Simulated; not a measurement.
# TmNbTe3: one candidate of a structure search

Aim: relax a trial structure of TmNbTe3 and see where it ends.

Program: an electronic-structure code. Level of theory: DFT PBE, scalar-relativistic, plane waves, PAW; 4f electrons in the core of a trivalent norm-conserving potential. These are calculated values, not measurements.

## Step 1: The system as given

Symmetry: Pm-3m, No. 221, cubic system. Conventional cell: a = 5.126 Å, b = 5.126 Å, c = 5.126 Å, α = 90.00°, β = 90.00°, γ = 90.00°. Tm (site symmetry m-3m) has 12 Te at 3.62 Å in its first shell of neighbours. Around Nb (site symmetry m-3m) lie 6 Te at 2.56 Å. Around Te (site symmetry 4/mmm) lie 2 Nb at 2.56 Å and 4 Tm at 3.62 Å.

Coordinates:

```
Tm Nb Te
1.0
     5.12581    0.00000    0.00000
     0.00000    5.12581    0.00000
     0.00000    0.00000    5.12581
Tm Nb Te
1 1 3
Direct
  0.00000 0.00000 0.00000
  0.50000 0.50000 0.50000
  0.50000 0.50000 0.00000
  0.50000 0.00000 0.50000
  0.00000 0.50000 0.50000
```

Recipe of the guess: species swapped into a database cell of Ti3InC (Pm-3m, No. 221), with Te on the Ti sites, Tm on the In sites and Nb on the C sites. The dimensions are guesses.

## Step 2: Probe: one point on a coarse mesh

input.yaml

```yaml
crystal:
  lattice:
    - [5.12580689, 0.0, 0.0]
    - [0.0, 5.12580689, 0.0]
    - [0.0, 0.0, 5.12580689]
  atoms:
    - { symbol: Tm, position: [0.0, 0.0, 0.0] }
    - { symbol: Nb, position: [0.5, 0.5, 0.5] }
    - { symbol: Te, position: [0.5, 0.5, 0.0] }
    - { symbol: Te, position: [0.5, 0.0, 0.5] }
    - { symbol: Te, position: [0.0, 0.5, 0.5] }
basis:
  ecutwfc: 690
kpoints:
  mp_grid: { grid: [4, 4, 4] }
hamiltonian:
  xc: pbe
  pseudopotentials:
    kind: paw
    paw: { Tm: "pseudopotentials/pbe/nc/lanthanide_3plus/Tm.nc.paw" }
scf:
  occupations: { method: gaussian, width: 0.1 }
  lower_state_search: "off"
output:
  forces: true
  stress: true
  eigenvalues: true
```

Run with:

```sh
$ dft run input.yaml --threads 1 --pin off --max-ram 2560MiB --backend cpu --events-out ev --progress --plain --runs-dir out
```

The log of the run, shortened:

```text
Warning: RAYON_NUM_THREADS=1 ignored (pool sized by the plan → 1); use --threads N
Tm: read from a norm-conserving record beside PAW files; such a site has no one-centre terms, and under a hybrid no exact exchange with its core (scaled_semilocal), whatever hamiltonian.pseudopotentials.frozen_core_exchange says
[...]
Pseudopotentials: kind: paw
Pseudopotential: Tm, nc, valence charge 11, recommended cutoff 680.284656 eV (normal), <dir>
Pseudopotential: Nb, paw, valence charge 13, recommended cutoff 420 eV (normal), Nb.paw
Pseudopotential: Te, paw, valence charge 16, recommended cutoff 420 eV (normal), Te.paw
Functional definition: PBE
[...]
Crystal: 5 atoms, lattice volume = 134.675 Å³
[...]
SCF converged after 8 iterations
Free energy (F): -26739.198548 eV
[...]
E sigma→0 (E₀):  -26739.185442 eV
Entropy (-TS):   -0.026210 eV (-5.242 meV/atom)
Fermi energy:    12.549337 eV
[...]
--- Forces (eV/Å), atoms counted from 1 ---
  atom   1  Tm     0.00000000     0.00000000     0.00000000
  atom   2  Nb     0.00000000     0.00000000    -0.00000000
  atom   3  Te    -0.00000000     0.00000000     0.00000000
  atom   4  Te     0.00000000    -0.00000000     0.00000000
  atom   5  Te     0.00000000    -0.00000000     0.00000000
[...]
--- Stress (GPa, compression-positive) ---
       13.405041       0.000000       0.000000
        0.000000      13.405041       0.000000
        0.000000       0.000000      13.405041
  P = ⅓ Tr σ = 13.4050 GPa (134.050 kbar)
--- Band table (eV; the first three rows and the last of 10) ---
[...]
```

Run time: 15 s. Hardware: 1 thread of Intel Xeon at 2.50GHz (Skylake/Cascade Lake), shared host; peak memory 0.5 GiB.

From the probe: pressure 13.4 GPa, largest force 0.00 eV/Å, gap on this mesh none (metal). A cheap, loose relaxation comes first.

[end of part 1 of 3]
